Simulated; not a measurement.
# InGaP2: optical response, part 2 of 2

The task, for InGaP2: compute the optical spectrum, derive Seebeck coefficients and conductivity over τ and compute the clamped-ion elastic constants.

DFT PBEsol, scalar-relativistic, plane waves, PAW. The steps go on from the part before.

## (4) Elastic constants, atoms clamped

input.yaml

```yaml
crystal:
  lattice:
    - [1.9994712487, 1.1543952636, 6.5614338304]
    - [-1.9994712487, 1.1543952636, 6.5614338304]
    - [0.0, -2.3087905275, 6.5614338303]
  atoms:
    - { symbol: In, position: [0.5007169909, 0.5007169909, 0.5007169909] }
    - { symbol: Ga, position: [5.79411e-05, 5.79411e-05, 5.79411e-05] }
    - { symbol: P, position: [0.119364099, 0.119364099, 0.119364099] }
    - { symbol: P, position: [0.6298599689, 0.6298599689, 0.6298599689] }
basis:
  ecutwfc: 420
kpoints:
  mp_grid: { grid: [12, 12, 12] }
hamiltonian:
  xc: pbesol
scf:
  occupations: { method: fixed }
output:
  forces: true
  stress: true
  eigenvalues: true
  polarization: {}
elastic:
  mode: clamped_ion
  stencil: two_point
```

Started as:

```console
$ dft run input.yaml --threads 2 --pin off --max-ram 6144MiB --backend cpu --events-out ev --progress --plain --runs-dir out
```

The log of the run:

```text
Warning: RAYON_NUM_THREADS=2 ignored (pool sized by the plan → 2); use --threads N
Engine: dft, x86_64-unknown-linux-gnu
Pseudopotentials: kind: paw
Pseudopotential: In, paw, valence charge 13, recommended cutoff 420 eV (normal), In.paw
Pseudopotential: Ga, paw, valence charge 13, recommended cutoff 420 eV (normal), Ga.paw
Pseudopotential: P, paw, valence charge 5, recommended cutoff 420 eV (normal), P.paw
Functional definition: PBEsol
  exchange = pbesol_x
  correlation = pbesol_c
Crystal: 4 atoms, lattice volume = 90.870 Å³
Basis set: ecut = 420 eV, 1779 PW (Γ), exchange–correlation on 96×96×96 points (8 copies of the dense FFT grid, shifted against one another)
Bands: 22, of which v1, the nominal top of the filled ones, is band 18 counted from 1 (17 counted from 0)
Symmetry: 6 space group operations
Space group: R3m (ITA 160), of the structure as read, at distance tolerance 4.5e-5 Å
k-points: 189 of 1728 (time reversal used)
Non-local potential: In, projectors of the file, l = 0: 2, l = 1: 2, l = 2: 2, l = 3: 2
Non-local potential: Ga, projectors of the file, l = 0: 2, l = 1: 2, l = 2: 3, l = 3: 1
Non-local potential: P, projectors of the file, l = 0: 2, l = 1: 2, l = 2: 2
PAW form: soft (Blöchl's): semilocal exchange-correlation on the pseudo side does not see the compensation charge
PAW frozen core: In, regenerated for the run's functional, and the local potential with it (the file was generated under x = pbe(κ = 0.804, μ = 0.2195149727645171), c = pbe(β = 0.06672455060314922))
PAW frozen core: Ga, regenerated for the run's functional, and the local potential with it (the file was generated under x = pbe(κ = 0.804, μ = 0.2195149727645171), c = pbe(β = 0.06672455060314922))
PAW frozen core: P, regenerated for the run's functional, and the local potential with it (the file was generated under x = pbe(κ = 0.804, μ = 0.2195149727645171), c = pbe(β = 0.06672455060314922))
PAW one-centre angular grid: In, 590 points (default); XC on 64 Gauss nodes
PAW one-centre angular grid: Ga, 590 points (default); XC on 64 Gauss nodes
PAW one-centre angular grid: P, 110 points (default); XC on 64 Gauss nodes
Initial density: superposition of atomic densities (neutral atoms: chi_scale 0, normalization atom), corrected by the library's trained network
Initial wavefunctions: pseudopotential atomic-orbital guess
Functional: x = pbesol(κ = 0.804, μ = 0.12345679012345678), c = pbesol(β = 0.046)
SCF iter   1: F=—  HF=-10749.794943 eV  |F-HF|=—  |Δ(HF+E_count)|=         —  Δρ=5.09e-3  dr2=3.91e-2  ethr=1.77e-3  ⟨swp⟩=5.2  Hψ=18131  notcnv=0  defer=354
preconditioner: auto → Resta (q_TF=auto, 2.338 Å⁻¹)  ε∞=4.0  [insulator: Δε(μ)=0.657 eV  Ē_g=13.481 eV  n_scr=22 (ndim 8)  ℏωp=23.4 eV  f_vac=0.016  ε∞_Penn≈4.0]
SCF iter   2: F=—  HF=-10749.781290 eV  |F-HF|=—  |Δ(HF+E_count)|=   1.37e-2  Δρ=2.26e-3  dr2=7.14e-3  ethr=1.09e-4  ⟨swp⟩=2.2  Hψ=6923  notcnv=0  defer=378
SCF iter   3: F=—  HF=-10749.779719 eV  |F-HF|=—  |Δ(HF+E_count)|=   1.57e-3  Δρ=6.93e-4  dr2=4.80e-4  ethr=1.98e-5  ⟨swp⟩=3.0  Hψ=8324  notcnv=0  defer=377
SCF iter   4: F=—  HF=-10749.779646 eV  |F-HF|=—  |Δ(HF+E_count)|=   7.30e-5  Δρ=3.24e-4  dr2=1.55e-4  ethr=1.33e-6  ⟨swp⟩=2.0  Hψ=7915  notcnv=0  defer=374
SCF iter   5: F=—  HF=-10749.779679 eV  |F-HF|=—  |Δ(HF+E_count)|=   3.31e-5  Δρ=1.07e-4  dr2=1.72e-5  ethr=4.30e-7  ⟨swp⟩=2.0  Hψ=7492  notcnv=0  defer=363
SCF iter   6: F=—  HF=-10749.779690 eV  |F-HF|=—  |Δ(HF+E_count)|=   1.18e-5  Δρ=3.60e-5  dr2=1.42e-6  ethr=4.78e-8  ⟨swp⟩=2.0  Hψ=6458  notcnv=0  defer=345
SCF iter   7: F=—  HF=-10749.779702 eV  |F-HF|=—  |Δ(HF+E_count)|=   1.18e-5  Δρ=8.55e-6  dr2=7.75e-8  ethr=3.94e-9  ⟨swp⟩=2.0  Hψ=7584  notcnv=0  defer=344
SCF iter   8: F=—  HF=-10749.779702 eV  |F-HF|=—  |Δ(HF+E_count)|=   1.03e-7  Δρ=2.10e-6  dr2=9.27e-9  ethr=2.15e-10  ⟨swp⟩=3.0  Hψ=6709  notcnv=0  defer=344
SCF iter   9: F=—  HF=-10749.779702 eV  |F-HF|=—  |Δ(HF+E_count)|=   2.19e-9  Δρ=5.45e-7  dr2=4.45e-10  ethr=2.58e-11  ⟨swp⟩=2.2  Hψ=7594  notcnv=0  defer=344
SCF iter  10: F=—  HF=-10749.779702 eV  |F-HF|=—  |Δ(HF+E_count)|=  2.86e-10  Δρ=1.24e-7  dr2=2.23e-11  ethr=1.24e-12  ⟨swp⟩=3.1  Hψ=8371  notcnv=0  defer=344
[... 2 lines left out ...]
SCF 1 converged in 12 iterations: F = -10749.779702 eV  dr2 = 6.52e-14
Crystal: 4 atoms, lattice volume = 90.688 Å³
Symmetry: 2 space group operations
k-points: 476 of 1728 (time reversal used)
Initial density: handed on by an earlier stage of this run
Initial wavefunctions: pseudopotential atomic-orbital guess (no wavefunctions were taken with the density)
[... 2 lines left out ...]
preconditioner: auto → Resta (q_TF=auto, 2.339 Å⁻¹)  ε∞=4.0  [insulator: Δε(μ)=0.660 eV  Ē_g=13.448 eV  n_scr=22 (ndim 8)  ℏωp=23.4 eV  f_vac=0.007  ε∞_Penn≈4.0]
[... 11 lines left out ...]
SCF 2 converged in 12 iterations: F = -10749.779523 eV  dr2 = 1.15e-14
NSCF: frozen V_eff on 478 k-points
Crystal: 4 atoms, lattice volume = 91.052 Å³
[... 2 lines left out ...]
preconditioner: auto → Resta (q_TF=auto, 2.337 Å⁻¹)  ε∞=4.0  [insulator: Δε(μ)=0.651 eV  Ē_g=13.535 eV  n_scr=22 (ndim 8)  ℏωp=23.3 eV  f_vac=0.007  ε∞_Penn≈4.0]
[... 10 lines left out ...]
SCF 3 converged in 11 iterations: F = -10749.779524 eV  dr2 = 9.20e-14
NSCF: frozen V_eff on 478 k-points
[... 2 lines left out ...]
preconditioner: auto → Resta (q_TF=auto, 2.339 Å⁻¹)  ε∞=4.0  [insulator: Δε(μ)=0.650 eV  Ē_g=13.449 eV  n_scr=22 (ndim 8)  ℏωp=23.4 eV  f_vac=0.007  ε∞_Penn≈4.0]
[... 11 lines left out ...]
SCF 4 converged in 12 iterations: F = -10749.779492 eV  dr2 = 1.20e-14
NSCF: frozen V_eff on 191 k-points
[... 2 lines left out ...]
preconditioner: auto → Resta (q_TF=auto, 2.337 Å⁻¹)  ε∞=4.0  [insulator: Δε(μ)=0.664 eV  Ē_g=13.535 eV  n_scr=22 (ndim 8)  ℏωp=23.3 eV  f_vac=0.007  ε∞_Penn≈4.0]
[... 10 lines left out ...]
SCF 5 converged in 11 iterations: F = -10749.779497 eV  dr2 = 8.84e-14
NSCF: frozen V_eff on 191 k-points
[... 2 lines left out ...]
preconditioner: auto → Resta (q_TF=auto, 2.338 Å⁻¹)  ε∞=4.0  [insulator: Δε(μ)=0.652 eV  Ē_g=13.492 eV  n_scr=22 (ndim 8)  ℏωp=23.4 eV  f_vac=0.007  ε∞_Penn≈4.0]
[... 9 lines left out ...]
SCF 6 converged in 10 iterations: F = -10749.779651 eV  dr2 = 5.33e-14
NSCF: frozen V_eff on 478 k-points
[... 1 line left out ...]
SCF iter   1: F=—  HF=-10749.779965 eV  |F-HF|=—  |Δ(HF+E_count)|=         —  Δρ=1.57e-3  dr2=7.88e-4  ethr=2.81e-6  ⟨swp⟩=3.0  Hψ=70906  notcnv=0  defer=952
SCF iter   2: F=—  HF=-10749.779726 eV  |F-HF|=—  |Δ(HF+E_count)|=   2.39e-4  Δρ=8.05e-4  dr2=2.20e-4  ethr=2.19e-6  ⟨swp⟩=2.0  Hψ=11366  notcnv=0  defer=908
SCF iter   3: F=—  HF=-10749.779642 eV  |F-HF|=—  |Δ(HF+E_count)|=   8.33e-5  Δρ=3.27e-5  dr2=9.58e-7  ethr=6.11e-7  ⟨swp⟩=2.4  Hψ=18536  notcnv=0  defer=910
SCF iter   4: F=—  HF=-10749.779651 eV  |F-HF|=—  |Δ(HF+E_count)|=   8.96e-6  Δρ=1.22e-5  dr2=1.38e-7  ethr=2.66e-9  ⟨swp⟩=2.1  Hψ=19096  notcnv=0  defer=853
SCF iter   5: F=—  HF=-10749.779651 eV  |F-HF|=—  |Δ(HF+E_count)|=   3.72e-8  Δρ=6.17e-6  dr2=3.44e-8  ethr=3.83e-10  ⟨swp⟩=2.0  Hψ=18978  notcnv=0  defer=853
SCF iter   6: F=—  HF=-10749.779651 eV  |F-HF|=—  |Δ(HF+E_count)|=   1.39e-8  Δρ=1.86e-6  dr2=4.81e-9  ethr=9.55e-11  ⟨swp⟩=2.0  Hψ=18646  notcnv=0  defer=853
SCF iter   7: F=—  HF=-10749.779651 eV  |F-HF|=—  |Δ(HF+E_count)|=   1.98e-9  Δρ=5.46e-7  dr2=3.96e-10  ethr=1.34e-11  ⟨swp⟩=2.0  Hψ=15403  notcnv=0  defer=852
SCF iter   8: F=—  HF=-10749.779651 eV  |F-HF|=—  |Δ(HF+E_count)|=  2.64e-10  Δρ=1.69e-7  dr2=3.05e-11  ethr=1.10e-12  ⟨swp⟩=3.0  Hψ=21266  notcnv=0  defer=852
SCF iter   9: F=—  HF=-10749.779651 eV  |F-HF|=—  |Δ(HF+E_count)|=  2.55e-11  Δρ=4.10e-8  dr2=1.77e-12  ethr=8.47e-14 (applied; sched 1.00e-12)  ⟨swp⟩=2.2  Hψ=17126  notcnv=0  defer=849
SCF iter  10: F=-10749.779651 eV  HF=-10749.779651 eV  |F-HF|=3.64e-12  |Δ(HF+E_count)|=  1.82e-12  Δρ=8.29e-9  dr2=5.38e-14  ethr=1.00e-12  ⟨swp⟩=3.9  Hψ=46855  notcnv=0
SCF 7 converged in 10 iterations: F = -10749.779651 eV  dr2 = 5.38e-14
NSCF: frozen V_eff on 478 k-points
NSCF: frozen V_eff on 191 k-points
SCF converged after 12 iterations
Free energy (F): -10749.779702 eV
Harris-Foulkes:  -10749.779702 eV  (|F-HF|=3.64e-12)
Internal energy: -10749.779702 eV  (E = F + TS)
E sigma→0 (E₀):  -10749.779702 eV
Fermi energy:    7.048601 eV
--- Per-component energies (eV) ---
  E_band       = -114.589276
  E_kinetic    = 499.501706
  E_local      = -3617.702941  (includes V_loc(G=0)·N_el)
  E_nonlocal   = 863.098943
  E_hartree    = 1575.466715
  E_xc         = -403.589534
  E_vxc        = -278.934492  (∫ρ·V_xc dr)
  E_paw        = -7143.126573  (= ΣΔE_a)
  E_vpaw       = -731.485849  (= ΣTr[D̂ρ^β])
  E_aug_tail   = -0.000079  (compensation charges beyond the density's cutoff)
  E_ewald      = -2524.619011
  E_core_change = 1.191072  (= ΣΔE_core)
  E_smearing   = -0.000000  (= −TS)
  E_closure    = 0.000000  (closes the sum)
  Σ components = -10749.779702   (vs F -10749.779702, Δ=0.00e0)
--- Forces (eV/Å), atoms counted from 1 ---
  atom   1  In     0.00000000     0.00000000    -0.00025221
  atom   2  Ga     0.00000000    -0.00000000     0.00010782
  atom   3  P      0.00000000     0.00000000    -0.00015506
  atom   4  P      0.00000000    -0.00000000     0.00029943
  max |Σ_I F_I| component: 1.62e-8 eV/Å
--- Stress (GPa, compression-positive) ---
       -0.000946       0.000000       0.000000
        0.000000      -0.000946      -0.000000
        0.000000      -0.000000       0.001657
  P = ⅓ Tr σ = -0.0001 GPa (-0.001 kbar)
--- Band table (eV; the first three rows and the last of 189) ---
  k-point 0: bands = ["-7.7470", "-7.6817", "-7.6817", "-7.6147", "-7.6147", "-7.2338", "-7.1626", "-7.1626", "-7.0047", "-7.0047", "-5.0700", "-3.1394", "0.6707", "5.7930", "5.7930", "6.8261", "7.0486", "7.0486", "7.7058", "8.6922", "10.7623", "10.7623"]
  k-point 1: bands = ["-7.7462", "-7.6843", "-7.6797", "-7.6157", "-7.6145", "-7.2351", "-7.1654", "-7.1574", "-7.0080", "-7.0042", "-4.9912", "-3.0870", "0.7218", "5.1945", "5.6989", "6.2829", "6.7569", "6.8827", "8.3556", "9.1459", "10.6370", "10.9983"]
  k-point 2: bands = ["-7.7447", "-7.6907", "-7.6744", "-7.6181", "-7.6137", "-7.2464", "-7.1647", "-7.1436", "-7.0162", "-7.0018", "-4.7607", "-2.9390", "0.8525", "4.1943", "5.1416", "5.4680", "6.4221", "6.4955", "9.0599", "9.7614", "10.4578", "11.3309"]
  k-point 188: bands = ["-7.7445", "-7.6809", "-7.6809", "-7.6140", "-7.6140", "-7.2417", "-7.1640", "-7.1640", "-7.0053", "-7.0053", "-4.4943", "-4.1637", "3.0448", "3.3430", "6.0071", "6.0071", "6.6548", "6.6548", "8.2077", "9.4197", "11.2468", "11.2468"]
--- Elastic constants: 3 strain directions × 2 members + reference (group order 6) ---
  dense FFT box of the reference and of every strained cell: 48×48×48
  strains applied: 11, 33, 23; error gains: componentwise 1.00 (the most a stress slope's error grows in a printed constant), spectral 1.41 (1 for all six strains in a standard setting)
  C = ∂σ_k/∂η_j (tension-positive GPa; Voigt order 11 22 33 23 13 12):
       157.907     38.891     23.741    -23.898      0.000      0.000
        38.891    157.907     23.741     23.898      0.000      0.000
        23.748     23.748    181.917     -0.000      0.000      0.000
       -23.899     23.899     -0.000     44.795      0.000      0.000
        -0.000      0.000     -0.000     -0.000     44.795    -23.899
         0.000     -0.000      0.000      0.000    -23.898     59.508
  reference stress σ⁰ (GPa):      0.001      0.001     -0.002      0.000     -0.000     -0.000
  C* (energy form; C + prestress term) asymmetry max|C*_kj − C*_jk| = 4.366e-3 GPa — a small one proves nothing (zero by symmetry where the batch's group is 432, −43m or m−3m); a large one is finite-difference/SCF noise where every solve meets its electron count
  moduli (Voigt/Reuss/Hill, GPa): K = 74.50/74.46/74.48   G = 57.24/44.45/50.85   E = 124.26   ν = 0.222
  mechanically stable: yes (min eigenvalue of sym C = 27.15 GPa)
  e, the proper piezoelectric tensor (elastic.mode: clamped_ion; C/m²; rows x y z; Voigt order 11 22 33 23 13 12):
      -0.00000    0.00000   -0.00000    0.00000    0.47590   -0.66899
      -0.66899    0.66899    0.00000    0.47590    0.00000    0.00000
       0.47313    0.47313   -0.90802    0.00000    0.00000    0.00000
  ±, each entry's uncertainty from the finite density of the strings (C/m²), an estimate: the size of the correction for it that the entry includes:
       0.00000    0.00000    0.00000    0.00000    0.00162    0.00270
       0.00270    0.00270    0.00000    0.00162    0.00000    0.00000
       0.01660    0.01660    0.00077    0.00000    0.00000    0.00000
  the group's symmetry takes up to 6.9e-6 C/m² out of the measured responses: error of the strings' finite density and of the mesh across them, as far as it breaks the symmetry (raise kpoints.mp_grid and any string_points); the largest step of a string from the reference is 0.018 rad
  strain η (Voigt 11):  stress-route row diagonal C_11 = 157.91 GPa, energy-path curvature d²(F+E_count+ΔE)/dδ²/Ω₀ = 157.88 GPa
         δ    σ_11 (GPa)             F (eV)   n_scf  n_hpsi   n_pw
    -2.000e-3      -0.3174      -10749.7795231      12  298674   1797
     2.000e-3       0.3143      -10749.7795238      11  294194   1803
  strain η (Voigt 33):  stress-route row diagonal C_33 = 181.92 GPa, energy-path curvature d²(F+E_count+ΔE)/dδ²/Ω₀ = 181.94 GPa
         δ    σ_33 (GPa)             F (eV)   n_scf  n_hpsi   n_pw
    -2.000e-3      -0.3691      -10749.7794924      12  119607   1797
     2.000e-3       0.3586      -10749.7794969      11  116973   1801
  strain η (Voigt 23):  stress-route row diagonal C_44 = 44.80 GPa, energy-path curvature d²(F+E_count+ΔE)/dδ²/Ω₀ = 44.82 GPa
         δ    σ_23 (GPa)             F (eV)   n_scf  n_hpsi   n_pw
    -2.000e-3      -0.0898      -10749.7796513      10  263722   1799
     2.000e-3       0.0894      -10749.7796513      10  263947   1799
--- Formal polarisation (Berry phase): one branch of a lattice of values; only differences between neighbouring runs are physical ---
  axis  mesh            electronic          ionic      p = total  spread (rad)  least overlap  resolved gap  δp at fixed H ≤   (phases in cycles; p mod 1; gap in eV; gap and δp judge the states as solved, not the mesh's step, its correction or the SCF's stop)
  b1    12×12×12        0.99882934    10.25619446    11.25502380      0.317716         0.8443        0.6572           1.3e-5
  b2    12×12×12        0.99882934    10.25619446    11.25502380      0.317716         0.8443        0.6572           1.3e-5
  b3    12×12×12        0.99882934    10.25619446    11.25502380      0.317716         0.8443        0.6572           1.3e-5
  quantum along a1:   0.07654668 e/Å² =   122.641305 µC/cm²
  quantum along a2:   0.07654668 e/Å² =   122.641305 µC/cm²
  quantum along a3:   0.07654668 e/Å² =   122.641305 µC/cm²
  P = ( -0.00000000,  -0.00000000,   2.43807310) e/Å² = (   -0.000000,    -0.000000,  3906.223746) µC/cm²  (mod the quanta)
```

It took 11 min on 2 threads of Intel Xeon Platinum 8175M at 2.50GHz (Skylake/Cascade Lake), shared host; peak memory 1.7 GiB.

Young's modulus by Cartesian direction:

```
direction  E (GPa)
(1, 0, 0)      125
(0, 1, 0)      125
(0, 0, 1)      176
(1, 1, 0)      125
(1, 0, 1)       98
(0, 1, 1)      137
(1, 1, 1)       79
```

Proper clamped-ion piezoelectric tensor e (C/m²; columns xx yy zz yz xz xy; signs follow the cell's orientation):

```
x    0.00  0.00  0.00  0.00  0.48 -0.67
y   -0.67  0.67  0.00  0.48  0.00  0.00
z    0.47  0.47 -0.91  0.00  0.00  0.00
```

## (5) Summary of results

This closing draws on all 2 parts.

```
                                                quantity            value
                                  highest peak of ε₂ (z)   31.2 at 4.2 eV
                              reflectivity at 2.2 eV (z)             0.40
                                   ε₁ at zero energy (z)            11.97
                                   α passes 10⁴ cm⁻¹ (z)        at 1.0 eV
          conductivity masses at 10¹⁸ cm⁻³, 300 K (n, p)    0.10, 0.40 m0
                      Seebeck at 10¹⁸ cm⁻³, 300 K (n, p)   -192, 493 μV/K
                             C11, C12, C44 (clamped-ion)  158, 39, 45 GPa
                             C33, C13, C66 (clamped-ion)  182, 24, 60 GPa
                            B, G, E (Hill) (clamped-ion)  74, 51, 124 GPa
                             Poisson ratio (clamped-ion)             0.22
largest piezoelectric component e, in size (clamped-ion)        0.91 C/m²
```

Absorption along z passes 10⁴ cm⁻¹ at 1.0 eV, beside a least direct gap of 0.66 eV on the SCF mesh. The energies are Kohn-Sham differences, with no quasiparticle shift and no excitons. With a semilocal gap the spectrum usually lies too low in energy, while excitons would move weight downwards. Electrons are the lighter carriers (0.10 against 0.40 m0, harmonic means), so at equal τ they conduct better. Where both carriers are excited across the uncorrected gap of 0.66 eV the Seebeck coefficient drops; a wider true gap would delay that. With the atoms clamped, the diagonal constants are upper bounds for a structure at a true minimum.

Spin-orbit coupling is left out, though the cell holds In; it can move the gap.
